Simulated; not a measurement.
# H₂Br (doublet): correlated methods under varied settings at distance Br1–H2 along a hydrogen transfer = 1.967 Å

Aim: run H₂Br (doublet) at one geometry under a spread of methods and options, and see what each costs and gives.

Program: an electronic-structure code, Gaussian basis. Level of theory: the settings change from run to run. These are calculated values, not measurements.

9 further runs of the same task are left out: 7 that didn't finish, 2 set aside as unsound or not needed.

## 1. What is computed

The geometry derives from fragments relaxed apart (PBE0/def2-TZVP) and kept rigid, so it is no stationary point. A hydrogen atom is moved between rigid fragments. No spin-orbit coupling is included. The filled d shell of Br may be among the frozen orbitals whatever the setting's name suggests; the logs give the count.

3 atoms, charge 0, spin multiplicity 2.

Atoms are counted from 1 here; the program's logs count them from 0.

Bond lengths: H2–H3 0.836 Å.

## 2. NEVPT4(SD)(7,6)/6-31G

in.yaml reads:

```yaml
crystal:
  periodic: [false, false, false]
  atoms:
    - {symbol: Br, position_ang: [0.000000, 0.000000, -1.590000]}
    - {symbol: H, position_ang: [0.000000, 0.000000, 0.377000]}
    - {symbol: H, position_ang: [0.000000, 0.000000, 1.213000]}
basis:
  gaussian: {orbitals: 6-31G}
magnetization: {spin_polarized: false, initial_magnetization: 1}
correlation: {method: fic_nevpt4_sd, electrons: outside_noble_gas, active_space: {window: {electrons: 7, orbitals: 6}}}
```

Started as:

```bash
dft run in.yaml --threads 1 --pin off --events-out ev --progress --plain --max-ram 2393MiB
```

The program printed:

```text
Functional definition: HF
  name "HF"
  cite "Fock, Z. Phys. 61, 126 (1930) doi:10.1007/BF01340294"
  parent pbe
  exchange = exact_x
  correlation = 0
325 factors; integrals over basis functions are off by at most 9.4e-4 eV
mean field evaluation 1: about -70018.0184 eV, gradient 7.3e0 eV
mean field evaluation 2: about -70018.0187 eV, gradient 7.3e0 eV
mean field evaluation 4: about -70018.7300 eV, gradient 1.4e0 eV
mean field evaluation 8: about -70018.7660 eV, gradient 6.0e-5 eV
mean field evaluation 16: about -70018.3597 eV, gradient 2.2e-4 eV
mean field evaluation 32: about -70018.5480 eV, gradient 2.2e0 eV
mean field -70018.76598070 eV, -2573.1421893664 hartree, gradient 1.7e-6 eV, S^2 0.750000; 7 other end points of the search recorded, 0 dependent functions left out
reference -70018.76598070 eV, -2573.1421893664 hartree; 19, 18 occupied and 14, 15 virtual orbitals, 325 factors
state -70019.53656877 eV, -2573.1705079557 hartree
state -70019.53656877 eV, -2573.1705079557 hartree; corrected -70020.44576763 eV, -2573.2039203977 hartree
state -70019.50947767 eV, -2573.1695123761 hartree
state -70019.50947767 eV, -2573.1695123761 hartree; corrected -70020.44808278 eV, -2573.2040054778 hartree
state -70019.50947767 eV, -2573.1695123761 hartree; corrected -70020.44808278 eV, -2573.2040054778 hartree
WARN: the results are in doubt because another end's mean lies 0.027 eV lower, and its corrected mean 0.002 eV higher
Total energy: -70020.44808278 eV, -2573.2040054778 hartree
In doubt: another end's mean lies 0.027 eV lower, and its corrected mean 0.002 eV higher
```

It took 6 s on 1 thread of Arm Neoverse N1, shared host.

From the report: 300 determinants; active occupations 2.00, 2.00, 1.97, 1.00, 0.03, 0.00. The program marks this result as in doubt; its last lines say why.

## 3. CASCI(15,8)/STO-3G

in.yaml reads:

```yaml
crystal:
  periodic: [false, false, false]
  atoms:
    - {symbol: Br, position_ang: [0.000000, 0.000000, -1.590000]}
    - {symbol: H, position_ang: [0.000000, 0.000000, 0.377000]}
    - {symbol: H, position_ang: [0.000000, 0.000000, 1.213000]}
basis:
  gaussian: {orbitals: STO-3G}
magnetization: {spin_polarized: false, initial_magnetization: 1}
correlation: {active_space: {window: {electrons: 15, orbitals: 8}, fixed_orbitals: true}}
```

Same command.

The program printed, shortened:

```text
Functional definition: HF
  name "HF"
  cite "Fock, Z. Phys. 61, 126 (1930) doi:10.1007/BF01340294"
  parent pbe
[...]
195 factors; integrals over basis functions are off by at most 2.8e-5 eV
[...]
mean field -69272.78865223 eV, -2545.7280281868 hartree, gradient 8.1e-7 eV, S^2 0.750000; 7 other end points of the search recorded, 0 dependent functions left out
reference -69272.78865223 eV, -2545.7280281868 hartree; 19, 18 occupied and 1, 2 virtual orbitals, 195 factors
state -69272.78865223 eV, -2545.7280281868 hartree
WARN: the results are in doubt because the space or a class takes a part of the degenerate orbitals at -61.3683 eV
Total energy: -69272.78865223 eV, -2545.7280281868 hartree
In doubt: the space or a class takes a part of the degenerate orbitals at -61.3683 eV
```

Wall time 0.33 s (1 thread of Arm Neoverse N1, shared host).

From the report: 4 determinants; active occupations 2.00, 2.00, 2.00, 2.00, 2.00, 2.00, 2.00, 1.00. With so small a space the active step adds no correlation: the energy is the mean field's. Mind the lines of doubt at the end of the log.

## 4. CCSDT(Q)/B on ROHF/6-31G

in.yaml, as its differences from that of step 3:

```diff
@@ -7,4 +7,5 @@
 basis:
-  gaussian: {orbitals: STO-3G}
+  gaussian: {orbitals: 6-31G}
 magnetization: {spin_polarized: false, initial_magnetization: 1}
-correlation: {active_space: {window: {electrons: 15, orbitals: 8}, fixed_orbitals: true}}
+correlation: {method: ccsdt_q_b, electrons: outside_noble_gas}
+scf: {omitted_lower_state_checks: [cluster_reference]}
```

Same command.

The program printed, shortened:

```text
Functional definition: HF
  name "HF"
  cite "Fock, Z. Phys. 61, 126 (1930) doi:10.1007/BF01340294"
  parent pbe
[...]
492 factors; integrals over basis functions are off by at most 1.3e-7 eV
[...]
mean field -70018.76601752 eV, -2573.1421907195 hartree, gradient 3.0e-6 eV, S^2 0.750000; 7 other end points of the search recorded, 0 dependent functions left out
14 core orbitals not correlated: weight in the atoms' cores, before any rotation towards them, 1.000 or more for the frozen orbitals, at most 0.000 for the correlated occupied ones
reference -70018.76601752 eV, -2573.1421907195 hartree; 5, 4 occupied and 14, 15 virtual orbitals, 492 factors
second order -1.26977618 eV of doubles, -0.03472340 eV of singles
cycle   1  -1.56622893 eV  change   -2.6e-1 eV  update   4.2e-2
[...]
cycle  11  -1.71363675 eV  change    1.1e-7 eV  update   7.8e-7
perturbative correction 0.00023287 eV, 0.0000085579 hartree
Total energy: -70020.47942139 eV, -2573.2051571505 hartree
Checks for a lower state left out: cluster_reference
```

Run time: 6 s. Hardware: 1 thread of Arm Neoverse N1, shared host.

From the report: correlation -1.7134 eV; T1 0.017; largest double amplitude 0.07.

## 5. CCSD on ROHF/cc-pVTZ-DK

in.yaml reads:

```yaml
crystal:
  periodic: [false, false, false]
  atoms:
    - {symbol: Br, position_ang: [0.000000, 0.000000, -1.590000]}
    - {symbol: H, position_ang: [0.000000, 0.000000, 0.377000]}
    - {symbol: H, position_ang: [0.000000, 0.000000, 1.213000]}
basis:
  gaussian: {orbitals: cc-pVTZ-DK}
magnetization: {spin_polarized: false, initial_magnetization: 1}
correlation: {method: ccsd, electrons: outside_noble_gas}
output: {forces: true}
```

Launched as before.

The program printed, shortened:

```text
Functional definition: HF
  name "HF"
  cite "Fock, Z. Phys. 61, 126 (1930) doi:10.1007/BF01340294"
  parent pbe
[...]
428 factors; integrals over basis functions are off by at most 8.3e-4 eV
[...]
mean field -70900.32858756 eV, -2605.5390176242 hartree, gradient 8.8e-7 eV, S^2 0.750000; 8 other end points of the search recorded, 0 dependent functions left out
[...]
determinant -70900.32858756 eV, -2605.5390176242 hartree, with singles and doubles -70906.00038766 eV, -2605.7474524333 hartree
determinant -70899.94379681 eV, -2605.5248768248 hartree, with singles and doubles -70905.53613730 eV, -2605.7303915471 hartree
determinant -70900.32858756 eV, -2605.5390176242 hartree, with singles and doubles -70905.94042031 eV, -2605.7452486739 hartree
determinant -70899.94379681 eV, -2605.5248768248 hartree, with singles and doubles -70905.47551670 eV, -2605.7281637811 hartree
14 core orbitals not correlated: weight in the atoms' cores, before any rotation towards them, 1.000 or more for the frozen orbitals, at most 0.000 for the correlated occupied ones
reference -70900.32858756 eV, -2605.5390176242 hartree; 5, 4 occupied and 52, 53 virtual orbitals, 428 factors
second order -4.80881656 eV of doubles, -0.09079764 eV of singles
cycle   1  -5.61183263 eV  change    1.2e-7 eV  update   2.0e-6
[...]
cycle   4  -5.61183333 eV  change   -1.3e-7 eV  update   1.6e-7
[...]
Total energy: -70905.94042090 eV, -2605.7452486954 hartree
Relativity: scalar
Atom 0 at     0.000000     0.000000    -1.590000 Å, force    -0.000000    -0.000000    -0.535340 eV/Å
Atom 1 at     0.000000     0.000000     0.377000 Å, force     0.000000    -0.000000     2.381082 eV/Å
Atom 2 at     0.000000     0.000000     1.213000 Å, force    -0.000000     0.000000    -1.845742 eV/Å
Dipole moment:    -0.000000    -0.000000     0.104643 e Å
```

Run time: 17 s. Hardware: 1 thread of Arm Neoverse N1, shared host.

From the report: correlation -5.6118 eV; T1 0.019; largest double amplitude 0.04.

## 6. CISD/6-31G

in.yaml reads:

```yaml
crystal:
  periodic: [false, false, false]
  atoms:
    - {symbol: Br, position_ang: [0.000000, 0.000000, -1.590000]}
    - {symbol: H, position_ang: [0.000000, 0.000000, 0.377000]}
    - {symbol: H, position_ang: [0.000000, 0.000000, 1.213000]}
basis:
  gaussian: {orbitals: 6-31G, fitting: {mean_field: def2-universal-jkfit}}
magnetization: {spin_polarized: false, initial_magnetization: 1}
correlation: {active_space: {ras: {orbitals: [9, 1, 14], electrons: 19, max_holes: 2, max_particles: 2}, fixed_orbitals: true}}
scf: {lower_state_search: off}
```

Same command.

The program printed:

```text
Functional definition: HF
  name "HF"
  cite "Fock, Z. Phys. 61, 126 (1930) doi:10.1007/BF01340294"
  parent pbe
  exchange = exact_x
  correlation = 0
these checks for a lower state are left out or cut short: stability, starts, cluster_reference, orbital_swaps, neighbouring_geometries, increment
302 factors; integrals over basis functions are off by at most 5.6e-2 eV
mean field evaluation 1: about -70018.0163 eV, gradient 7.3e0 eV
mean field evaluation 2: about -70018.6206 eV, gradient 3.5e0 eV
mean field evaluation 4: about -70018.7580 eV, gradient 5.4e-1 eV
mean field evaluation 8: about -70018.7628 eV, gradient 9.2e-7 eV
mean field -70018.76277686 eV, -2573.1420716276 hartree, gradient 9.2e-7 eV, S^2 0.750000; 0 other end points of the search recorded, 0 dependent functions left out
reference -70018.76277686 eV, -2573.1420716276 hartree; 19, 18 occupied and 14, 15 virtual orbitals, 302 factors
state -70023.66669024 eV, -2573.3222871204 hartree
Total energy: -70023.66669024 eV, -2573.3222871204 hartree
Checks for a lower state left out: stability, starts, cluster_reference, orbital_swaps, neighbouring_geometries, increment
```

It took 3.4 s on 1 thread of Arm Neoverse N1, shared host.

From the report: 10,949 determinants.

## 7. BCCD on ROHF/def2-TZVP

in.yaml reads:

```yaml
crystal:
  periodic: [false, false, false]
  atoms:
    - {symbol: Br, position_ang: [0.000000, 0.000000, -1.590000]}
    - {symbol: H, position_ang: [0.000000, 0.000000, 0.377000]}
    - {symbol: H, position_ang: [0.000000, 0.000000, 1.213000]}
basis:
  gaussian: {orbitals: def2-TZVP}
magnetization: {spin_polarized: false, initial_magnetization: 1}
correlation: {method: bccd, electrons: outside_noble_gas}
```

The command is unchanged.

The program printed, shortened:

```text
Functional definition: HF
  name "HF"
  cite "Fock, Z. Phys. 61, 126 (1930) doi:10.1007/BF01340294"
  parent pbe
[...]
422 factors; integrals over basis functions are off by at most 1.9e-3 eV
[...]
mean field -70028.58139817 eV, -2573.5028993053 hartree, gradient 2.5e-6 eV, S^2 0.750000; 7 other end points of the search recorded, 0 dependent functions left out
[...]
determinant -70028.58139817 eV, -2573.5028993053 hartree, with singles and doubles -70034.14523307 eV, -2573.7073664667 hartree
determinant -70028.19234045 eV, -2573.4886016981 hartree, with singles and doubles -70033.65619333 eV, -2573.6893945877 hartree
determinant -70028.58139817 eV, -2573.5028993053 hartree, with singles and doubles -70034.11027632 eV, -2573.7060818300 hartree
determinant -70028.19234045 eV, -2573.4886016981 hartree, with singles and doubles -70033.62128594 eV, -2573.6881117647 hartree
14 core orbitals not correlated: weight in the atoms' cores, before any rotation towards them, 1.000 or more for the frozen orbitals, at most 0.000 for the correlated occupied ones
reference -70028.58139817 eV, -2573.5028993053 hartree; 5, 4 occupied and 41, 42 virtual orbitals, 422 factors
second order -4.71027299 eV of doubles, -0.09246129 eV of singles
cycle   1  -5.53147558 eV  change   -2.6e-3 eV  update   4.2e-3
[...]
cycle   8  -5.52854558 eV  change   -4.6e-6 eV  update   5.1e-6
Total energy: -70034.10994375 eV, -2573.7060696079 hartree
```

Run time: 7.5 s. Hardware: 1 thread of Arm Neoverse N1, shared host.

From the report: correlation -5.5285 eV; largest double amplitude 0.04.

## 8. MP2 on UHF/6-31G*

in.yaml reads:

```yaml
crystal:
  periodic: [false, false, false]
  atoms:
    - {symbol: Br, position_ang: [0.000000, 0.000000, -1.590000]}
    - {symbol: H, position_ang: [0.000000, 0.000000, 0.377000]}
    - {symbol: H, position_ang: [0.000000, 0.000000, 1.213000]}
basis:
  gaussian: {orbitals: "6-31G*"}
magnetization: {spin_polarized: true, initial_magnetization: 1}
correlation: {method: mp2, electrons: all}
output: {forces: true}
```

The command is unchanged.

The program printed, shortened:

```text
Functional definition: HF
  name "HF"
  cite "Fock, Z. Phys. 61, 126 (1930) doi:10.1007/BF01340294"
  parent pbe
[...]
395 factors; integrals over basis functions are off by at most 8.8e-4 eV
[...]
mean field -70020.14335761 eV, -2573.1928070344 hartree, gradient 8.7e-6 eV, S^2 0.769294; 9 other end points of the search recorded, 0 dependent functions left out
reference -70020.14335761 eV, -2573.1928070344 hartree; 19, 18 occupied and 20, 21 virtual orbitals, 395 factors
second order -8.61697246 eV of doubles, -0.00000000 eV of singles
[...]
Total energy: -70028.76033007 eV, -2573.5094749315 hartree
Atom 0 at     0.000000     0.000000    -1.590000 Å, force    -0.000000    -0.000000    -0.752361 eV/Å
Atom 1 at     0.000000     0.000000     0.377000 Å, force     0.000000     0.000000     2.803634 eV/Å
Atom 2 at     0.000000     0.000000     1.213000 Å, force    -0.000000    -0.000000    -2.051273 eV/Å
Dipole moment:     0.000000     0.000000     0.140208 e Å
```

Wall time 2.5 s (1 thread of Arm Neoverse N1, shared host).

From the report: ⟨S²⟩ of the determinant 0.769 (pure doublet: 0.75).

## 9. BCCD on UHF/cc-pVDZ

in.yaml, as its differences from that of step 8:

```diff
@@ -7,5 +7,4 @@
 basis:
-  gaussian: {orbitals: "6-31G*"}
+  gaussian: {orbitals: cc-pVDZ}
 magnetization: {spin_polarized: true, initial_magnetization: 1}
-correlation: {method: mp2, electrons: all}
-output: {forces: true}
+correlation: {method: bccd, electrons: valence}
```

Same command.

The program printed, shortened:

```text
Functional definition: HF
  name "HF"
  cite "Fock, Z. Phys. 61, 126 (1930) doi:10.1007/BF01340294"
  parent pbe
[...]
401 factors; integrals over basis functions are off by at most 1.7e-3 eV
[...]
mean field -70027.87531687 eV, -2573.4769512961 hartree, gradient 1.2e-6 eV, S^2 0.768113; 7 other end points of the search recorded, 0 dependent functions left out
determinant -70027.87531687 eV, -2573.4769512961 hartree, with singles and doubles -70032.21339999 eV, -2573.6363729105 hartree
determinant -70027.45880347 eV, -2573.4616447110 hartree, with singles and doubles -70031.76727549 eV, -2573.6199781375 hartree
determinant -70027.87531687 eV, -2573.4769512961 hartree, with singles and doubles -70032.21335773 eV, -2573.6363713575 hartree
determinant -70027.45880347 eV, -2573.4616447110 hartree, with singles and doubles -70031.76726204 eV, -2573.6199776433 hartree
9 core orbitals not correlated: weight in the atoms' cores, before any rotation towards them, 1.000 or more for the frozen orbitals, at most 0.000 for the correlated occupied ones
reference -70027.87531687 eV, -2573.4769512961 hartree; 10, 9 occupied and 18, 19 virtual orbitals, 401 factors
second order -3.75767022 eV of doubles, -0.00000000 eV of singles
cycle   1  -4.33579058 eV  change    2.3e-3 eV  update   1.5e-3
[...]
cycle   6  -4.33547248 eV  change   -5.3e-6 eV  update   5.5e-6
Total energy: -70032.21078935 eV, -2573.6362769711 hartree
```

Run time: 4.9 s. Hardware: 1 thread of Arm Neoverse N1, shared host.

From the report: ⟨S²⟩ of the determinant 0.768 (pure doublet: 0.75); correlation -4.3355 eV; largest double amplitude 0.05.

## 10. All runs side by side

Where basis and cores are those of an earlier FCI/6-31G run (-70020.4794 eV), and the state is the same kind, the miss against it is given. † marks a result that the program doubts.

```tsv
level	correlated	functions	energy (eV)	from FCI (meV)	time
NEVPT4(SD)(7,6)/6-31G †	outside noble gas	33	-70020.4481	31.3	6 s
CASCI(15,8)/STO-3G †		20	-69272.7887		0.33 s
CCSDT(Q)/B on ROHF/6-31G	outside noble gas	33	-70020.4794	-0.1	6 s
CCSD on ROHF/cc-pVTZ-DK	outside noble gas	71	-70905.9404		17 s
CISD/6-31G	valence	33	-70023.6667		3.4 s
BCCD on ROHF/def2-TZVP	outside noble gas	60	-70034.1099		7.5 s
MP2 on UHF/6-31G*	all	39	-70028.7603		2.5 s
BCCD on UHF/cc-pVDZ	valence	37	-70032.2108		4.9 s
```

## 11. Results

| quantity | value |
| --- | --- |
| runs | 8 |
| quickest | CASCI(15,8)/STO-3G †, 0.33 s |
| slowest | CCSD on ROHF/cc-pVTZ-DK, 17 s |

Total energies in different bases, with other cores or another treatment of relativity can't be set against each other. CCSD on ROHF/cc-pVTZ-DK took 50 times as long as CASCI(15,8)/STO-3G †; the jobs differ in more than the method. Among the correlated runs with a miss given, it spans -0 to +31 meV.
